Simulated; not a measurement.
# C₂H₆AlFS: a spread of methods and bases

How do the results and run time of C₂H₆AlFS respond when the settings are drawn wide?

Computed with an electronic-structure code, Gaussian basis. Level: the settings change from run to run.

### 1 The geometry

An earlier PBE0-D4 in a triple-zeta def2 set relaxation fixed the geometry.

SMILES `[CH3][AlH][CH](F)S`, 11 atoms, charge 0, spin multiplicity 1.

Atoms are counted from 1 here; the program's logs count them from 0.

Bond lengths: C1–Al2 1.951 Å, C1–H6 1.093 Å, C1–H7 1.095 Å, C1–H8 1.094 Å, Al2–C3 1.973 Å, Al2–H9 1.585 Å, C3–F4 1.370 Å, C3–S5 1.849 Å, C3–H10 1.095 Å, S5–H11 1.348 Å. Angles: Al2–C1–H6 112.8°, Al2–C1–H7 109.9°, Al2–C1–H8 111.9°, H6–C1–H7 107.1°, H6–C1–H8 108.1°, H7–C1–H8 106.6°, C1–Al2–C3 119.3°, C1–Al2–H9 125.4°, C3–Al2–H9 115.3°, Al2–C3–F4 126.9°, Al2–C3–S5 85.3°, Al2–C3–H10 115.9°, F4–C3–S5 111.8°, F4–C3–H10 109.0°, S5–C3–H10 102.4°, C3–S5–H11 96.2°.

### 2 r2SCAN0/def2-SVPD

Set apart from the defaults: multiplicity 3, a point charge of -1.00 e beside it.

in.yaml

```yaml
crystal:
  periodic: [false, false, false]
  atoms:
    - {symbol: C, position_ang: [-1.127309, -0.535185, 1.230293]}
    - {symbol: Al, position_ang: [0.521712, 0.338653, 0.659813]}
    - {symbol: C, position_ang: [1.253268, -0.056827, -1.129540]}
    - {symbol: F, position_ang: [1.104050, -1.218327, -1.841291]}
    - {symbol: S, position_ang: [0.105383, 1.265526, -1.724330]}
    - {symbol: H, position_ang: [-1.568421, -1.158513, 0.447755]}
    - {symbol: H, position_ang: [-0.927029, -1.187059, 2.087354]}
    - {symbol: H, position_ang: [-1.881159, 0.187375, 1.555560]}
    - {symbol: H, position_ang: [1.383601, 1.336625, 1.539839]}
    - {symbol: H, position_ang: [2.236936, 0.370794, -1.349040]}
    - {symbol: H, position_ang: [-1.035633, 0.599939, -1.455813]}
basis:
  gaussian: {orbitals: def2-SVPD, point_charges: [{charge: -1.00, position_ang: [4.983, 0.148, -0.528]}]}
magnetization: {spin_polarized: true, initial_magnetization: 2}
hamiltonian: {xc: {name: r2SCAN0}}
output: {forces: true}
```

Command:

```bash
> dft run in.yaml --threads 4 --pin off --events-out ev --progress --plain --max-ram 10444MiB
```

Standard output, cut to the lines that bear on the results:

```text
Functional definition: r2SCAN0
  name "r2SCAN0"
  cite "Bursch, Neugebauer, Ehlert & Grimme, J. Chem. Phys. 156, 134105 (2022) doi:10.1063/5.0086040"
  cite "Furness, Kaplan, Ning, Perdew & Sun, J. Phys. Chem. Lett. 11, 8208 (2020) doi:10.1021/acs.jpclett.0c02405"
  cite "Furness, Kaplan, Ning, Perdew & Sun, J. Phys. Chem. Lett. 11, 9248 (2020) doi:10.1021/acs.jpclett.0c03077"
  parent r2scan
[...]
1427 factors; their error is unknown
[...]
mean field -22302.66962305 eV, -819.6079913546 hartree, gradient 2.5e-5 eV, S^2 2.012102; 4 other end points of the search recorded, 0 dependent functions left out
[...]
reference -22302.66964994 eV, -819.6079923428 hartree; 29, 27 occupied and 133, 135 virtual orbitals, 1427 factors
Total energy: -22302.66964994 eV, -819.6079923428 hartree
Atom 0 at    -1.127309    -0.535185     1.230293 Å, force    -0.044046     0.014045    -0.192039 eV/Å
Atom 1 at     0.521712     0.338653     0.659813 Å, force     0.347566    -0.051212     2.367703 eV/Å
Atom 2 at     1.253268    -0.056827    -1.129540 Å, force     1.257144    -2.296736    -3.375877 eV/Å
Atom 3 at     1.104050    -1.218327    -1.841291 Å, force    -0.101146     0.706246     1.456921 eV/Å
Atom 4 at     0.105383     1.265526    -1.724330 Å, force    -1.518984     2.547360    -0.733433 eV/Å
Atom 5 at    -1.568421    -1.158513     0.447755 Å, force    -0.112918    -0.099581    -0.052050 eV/Å
Atom 6 at    -0.927029    -1.187059     2.087354 Å, force     0.074431    -0.037459     0.001937 eV/Å
Atom 7 at    -1.881159     0.187375     1.555560 Å, force    -0.176110     0.140101     0.005457 eV/Å
Atom 8 at     1.383601     1.336625     1.539839 Å, force    -0.180881     0.036995    -0.216064 eV/Å
Atom 9 at     2.236936     0.370794    -1.349040 Å, force     0.756071    -0.322705     0.999482 eV/Å
Atom 10 at    -1.035633     0.599939    -1.455813 Å, force     0.057863    -0.679713    -0.123867 eV/Å
Dipole moment:     0.514085    -0.178069    -0.064823 e Å
```

Run time: 18 s. Hardware: 4 threads of Arm Neoverse V1, shared host; peak memory 0.66 GiB.

Largest force 4.272 eV/Å, dipole 2.63 D, ⟨S²⟩ 2.012.

### 3 B2GP-PLYP/def2-TZVPP

This run has charge -1, multiplicity 2.

Edit in.yaml of step 2 so:

```diff
@@ -15,5 +15,6 @@
 basis:
-  gaussian: {orbitals: def2-SVPD, point_charges: [{charge: -1.00, position_ang: [4.983, 0.148, -0.528]}]}
-magnetization: {spin_polarized: true, initial_magnetization: 2}
-hamiltonian: {xc: {name: r2SCAN0}}
+  gaussian: {orbitals: def2-TZVPP}
+total_charge: -1
+magnetization: {spin_polarized: true, initial_magnetization: 1}
+hamiltonian: {xc: {name: B2GP-PLYP}}
 output: {forces: true}
```

Launched as before.

Standard output, cut to the lines that bear on the results:

```text
Functional definition: B2GP-PLYP
  name "B2GP-PLYP"
  cite "Karton, Tarnopolsky, Lamère, Schatz & Martin, J. Phys. Chem. A 112, 12868 (2008) doi:10.1021/jp801805p"
  cite "Becke, Phys. Rev. A 38, 3098 (1988) doi:10.1103/PhysRevA.38.3098"
  cite "Lee, Yang & Parr, Phys. Rev. B 37, 785 (1988) doi:10.1103/PhysRevB.37.785"
[...]
1535 factors; integrals over basis functions are off by at most 9.5e-4 eV
[...]
mean field -22299.01064526 eV, -819.4735264010 hartree, gradient 9.1e-6 eV, S^2 0.755616; 5 other end points of the search recorded, 0 dependent functions left out
13 core orbitals not correlated: weight in the atoms' cores, before any rotation towards them, 1.000 or more for the frozen orbitals, at most 0.000 for the correlated occupied ones
reference -22299.01078413 eV, -819.4735315042 hartree; 16, 15 occupied and 232, 233 virtual orbitals, 1535 factors
[...]
Atom 1 at     0.521712     0.338653     0.659813 Å, force     1.821034    -1.443444     1.537166 eV/Å
Atom 2 at     1.253268    -0.056827    -1.129540 Å, force     0.092553     0.675125     0.618471 eV/Å
Atom 3 at     1.104050    -1.218327    -1.841291 Å, force    -0.048289    -0.458720    -0.483577 eV/Å
Atom 4 at     0.105383     1.265526    -1.724330 Å, force    -0.799913     0.612531    -1.745711 eV/Å
Atom 5 at    -1.568421    -1.158513     0.447755 Å, force    -0.004603     0.028319     0.047142 eV/Å
Atom 6 at    -0.927029    -1.187059     2.087354 Å, force     0.027731     0.151913    -0.298968 eV/Å
Atom 7 at    -1.881159     0.187375     1.555560 Å, force    -0.235703    -0.077805    -0.041368 eV/Å
Atom 8 at     1.383601     1.336625     1.539839 Å, force    -0.220322     0.425589    -0.116661 eV/Å
Atom 9 at     2.236936     0.370794    -1.349040 Å, force    -0.150812    -0.079148     0.072316 eV/Å
Atom 10 at    -1.035633     0.599939    -1.455813 Å, force     0.311762     0.110555     0.125493 eV/Å
Dipole moment:    -0.479081     0.203567    -0.961604 e Å
```

Wall time 45 s (4 threads of Arm Neoverse V1, shared host); peak memory 1.3 GiB.

Largest force 2.786 eV/Å, ⟨S²⟩ 0.756.

### 4 wB97M-V/def2-SVPD

This run has high accuracy, the search for lower states set to light.

Edit in.yaml of step 3 so:

```diff
@@ -15,6 +15,5 @@
 basis:
-  gaussian: {orbitals: def2-TZVPP}
-total_charge: -1
-magnetization: {spin_polarized: true, initial_magnetization: 1}
-hamiltonian: {xc: {name: B2GP-PLYP}}
-output: {forces: true}
+  gaussian: {orbitals: def2-SVPD}
+hamiltonian: {xc: {name: wB97M-V}}
+accuracy: high
+scf: {lower_state_search: light}
```

Launched as before.

Standard output, cut to the lines that bear on the results:

```text
Functional definition: wB97M-V
  name "wB97M-V"
  cite "Mardirossian & Head-Gordon, J. Chem. Phys. 144, 214110 (2016) doi:10.1063/1.4952647"
  cite "Becke, J. Chem. Phys. 107, 8554 (1997) doi:10.1063/1.475007"
  cite "Vydrov & Van Voorhis, J. Chem. Phys. 133, 244103 (2010) doi:10.1063/1.3521275"
  # Of w^i u^j: cxij and so on, Table III.
[...]
  gx(w, u) = 1 - cx + cx01*u + cx10*w
  gss(w, u) = css00 + css04*u^4 + css10*w + css20*w^2 + css43*w^4*u^3
  gos(w, u) = cos00 + cos10*w + (cos20 + cos21*u)*w^2 + (cos60 + cos61*u)*w^6
[...]
      + integral(e_c_pw_mod_opposite_spin*gos(b97_w_opposite, b97_u_opposite)) + vv10(b, c)
3261 factors; integrals over basis functions are off by at most 3.5e-9 eV
663 factors; integrals over basis functions are off by at most 1.5e-9 eV
[...]
mean field -22309.07054442 eV, -819.8432208763 hartree, gradient 2.6e-8 eV, S^2 0.000000; 0 other end points of the search recorded, 0 dependent functions left out
reference -22309.07055132 eV, -819.8432211301 hartree; 28, 28 occupied and 134, 134 virtual orbitals, 3261 factors
Total energy: -22309.07055132 eV, -819.8432211301 hartree
```

Run time: 52 s. Hardware: 4 threads of Arm Neoverse V1, shared host; peak memory 1.4 GiB.

### 5 PBE0/def2-SVP

This run has charge -1, multiplicity 2, a point charge of 2.00 e beside it, D3(BJ) dispersion.

Edit in.yaml of step 4 so:

```diff
@@ -15,5 +15,6 @@
 basis:
-  gaussian: {orbitals: def2-SVPD}
-hamiltonian: {xc: {name: wB97M-V}}
-accuracy: high
-scf: {lower_state_search: light}
+  gaussian: {orbitals: def2-SVP, point_charges: [{charge: 2.00, position_ang: [5.550, -0.312, 0.737]}]}
+total_charge: -1
+magnetization: {spin_polarized: true, initial_magnetization: 1}
+hamiltonian: {xc: {name: PBE0}, dispersion: d3bj}
+output: {forces: true}
```

Launched as before.

Standard output, cut to the lines that bear on the results:

```text
Functional definition: PBE0
  name "PBE0"
  cite "Adamo & Barone, J. Chem. Phys. 110, 6158 (1999) doi:10.1063/1.478522"
  cite "Perdew, Burke & Ernzerhof, Phys. Rev. Lett. 77, 3865 (1996) doi:10.1103/PhysRevLett.77.3865"
  parent pbe
[...]
1052 factors; integrals over basis functions are off by at most 1.1e-3 eV
[...]
mean field -22304.60019050 eV, -819.6789383999 hartree, gradient 6.0e-5 eV, S^2 0.752570; 2 other end points of the search recorded, 0 dependent functions left out
[...]
reference -22304.60022435 eV, -819.6789396438 hartree; 29, 28 occupied and 79, 80 virtual orbitals, 1052 factors
Total energy: -22304.81557236 eV, -819.6868535373 hartree
Atom 0 at    -1.127309    -0.535185     1.230293 Å, force    -0.124193     0.346107    -0.006701 eV/Å
Atom 1 at     0.521712     0.338653     0.659813 Å, force     2.708946    -1.810908     1.284348 eV/Å
Atom 2 at     1.253268    -0.056827    -1.129540 Å, force    -0.660565    -0.122479     0.072044 eV/Å
Atom 3 at     1.104050    -1.218327    -1.841291 Å, force     0.124156    -0.071298    -0.053790 eV/Å
Atom 4 at     0.105383     1.265526    -1.724330 Å, force    -0.274677     0.964887    -1.138008 eV/Å
Atom 5 at    -1.568421    -1.158513     0.447755 Å, force    -0.120811    -0.185031    -0.216597 eV/Å
Atom 6 at    -0.927029    -1.187059     2.087354 Å, force     0.095119    -0.140345     0.124041 eV/Å
Atom 7 at    -1.881159     0.187375     1.555560 Å, force    -0.317986     0.172802     0.044040 eV/Å
Atom 8 at     1.383601     1.336625     1.539839 Å, force    -0.212153     0.745956    -0.172782 eV/Å
Atom 9 at     2.236936     0.370794    -1.349040 Å, force     0.595892     0.158607    -0.044198 eV/Å
Atom 10 at    -1.035633     0.599939    -1.455813 Å, force    -0.051950    -0.190228     0.162101 eV/Å
Dipole moment:    -1.554976     0.232972    -1.029680 e Å
```

Wall time 3.6 s (4 threads of Arm Neoverse V1, shared host).

Largest force 3.502 eV/Å, ⟨S²⟩ 0.753.

### 6 SPW92/pcseg-2

This run has charge -1, multiplicity 2, a grid of angular degree 23.

Edit in.yaml of step 5 so:

```diff
@@ -15,6 +15,6 @@
 basis:
-  gaussian: {orbitals: def2-SVP, point_charges: [{charge: 2.00, position_ang: [5.550, -0.312, 0.737]}]}
+  gaussian: {orbitals: pcseg-2, final_grid: {core_spheres: 8, valence_spheres: 7, degree: 23}}
 total_charge: -1
 magnetization: {spin_polarized: true, initial_magnetization: 1}
-hamiltonian: {xc: {name: PBE0}, dispersion: d3bj}
+hamiltonian: {xc: {name: SPW92}}
 output: {forces: true}
```

Same command.

Standard output, cut to the lines that bear on the results:

```text
Functional definition: SPW92
  name "SPW92"
  cite "Dirac, Proc. Camb. Phil. Soc. 26, 376 (1930) doi:10.1017/S0305004100016108"
  cite "Slater, Phys. Rev. 81, 385 (1951) doi:10.1103/PhysRev.81.385"
  cite "Perdew & Wang, Phys. Rev. B 45, 13244 (1992) doi:10.1103/PhysRevB.45.13244"
[...]
1297 factors; their error is unknown
[...]
mean field -22219.46725803 eV, -816.5503608367 hartree, gradient 1.1e-5 eV, S^2 0.750966; 8 other end points of the search recorded, 0 dependent functions left out
[...]
reference -22219.46730594 eV, -816.5503625974 hartree; 29, 28 occupied and 213, 214 virtual orbitals, 1297 factors
Total energy: -22219.46730594 eV, -816.5503625974 hartree
Atom 0 at    -1.127309    -0.535185     1.230293 Å, force    -0.173401     0.327292    -0.010815 eV/Å
Atom 1 at     0.521712     0.338653     0.659813 Å, force     1.047129    -1.182868     0.592692 eV/Å
Atom 2 at     1.253268    -0.056827    -1.129540 Å, force    -0.460487    -0.088621     0.681959 eV/Å
Atom 3 at     1.104050    -1.218327    -1.841291 Å, force    -0.030709    -0.240137    -0.292644 eV/Å
Atom 4 at     0.105383     1.265526    -1.724330 Å, force     0.046568     1.152126    -1.337972 eV/Å
Atom 5 at    -1.568421    -1.158513     0.447755 Å, force    -0.110463    -0.190685    -0.263613 eV/Å
Atom 6 at    -0.927029    -1.187059     2.087354 Å, force     0.186006    -0.133699     0.073073 eV/Å
Atom 7 at    -1.881159     0.187375     1.555560 Å, force    -0.441550     0.264034     0.096612 eV/Å
Atom 8 at     1.383601     1.336625     1.539839 Å, force    -0.076596     0.422908     0.044918 eV/Å
Atom 9 at     2.236936     0.370794    -1.349040 Å, force     0.325182     0.187266     0.004739 eV/Å
Atom 10 at    -1.035633     0.599939    -1.455813 Å, force    -0.311678    -0.517617     0.411050 eV/Å
Dipole moment:    -0.506306     0.172779    -0.861500 e Å
```

Run time: 4.9 s. Hardware: 4 threads of Arm Neoverse V1, shared host.

Largest force 1.766 eV/Å, ⟨S²⟩ 0.751.

(Part 1 of 2 ends here.)
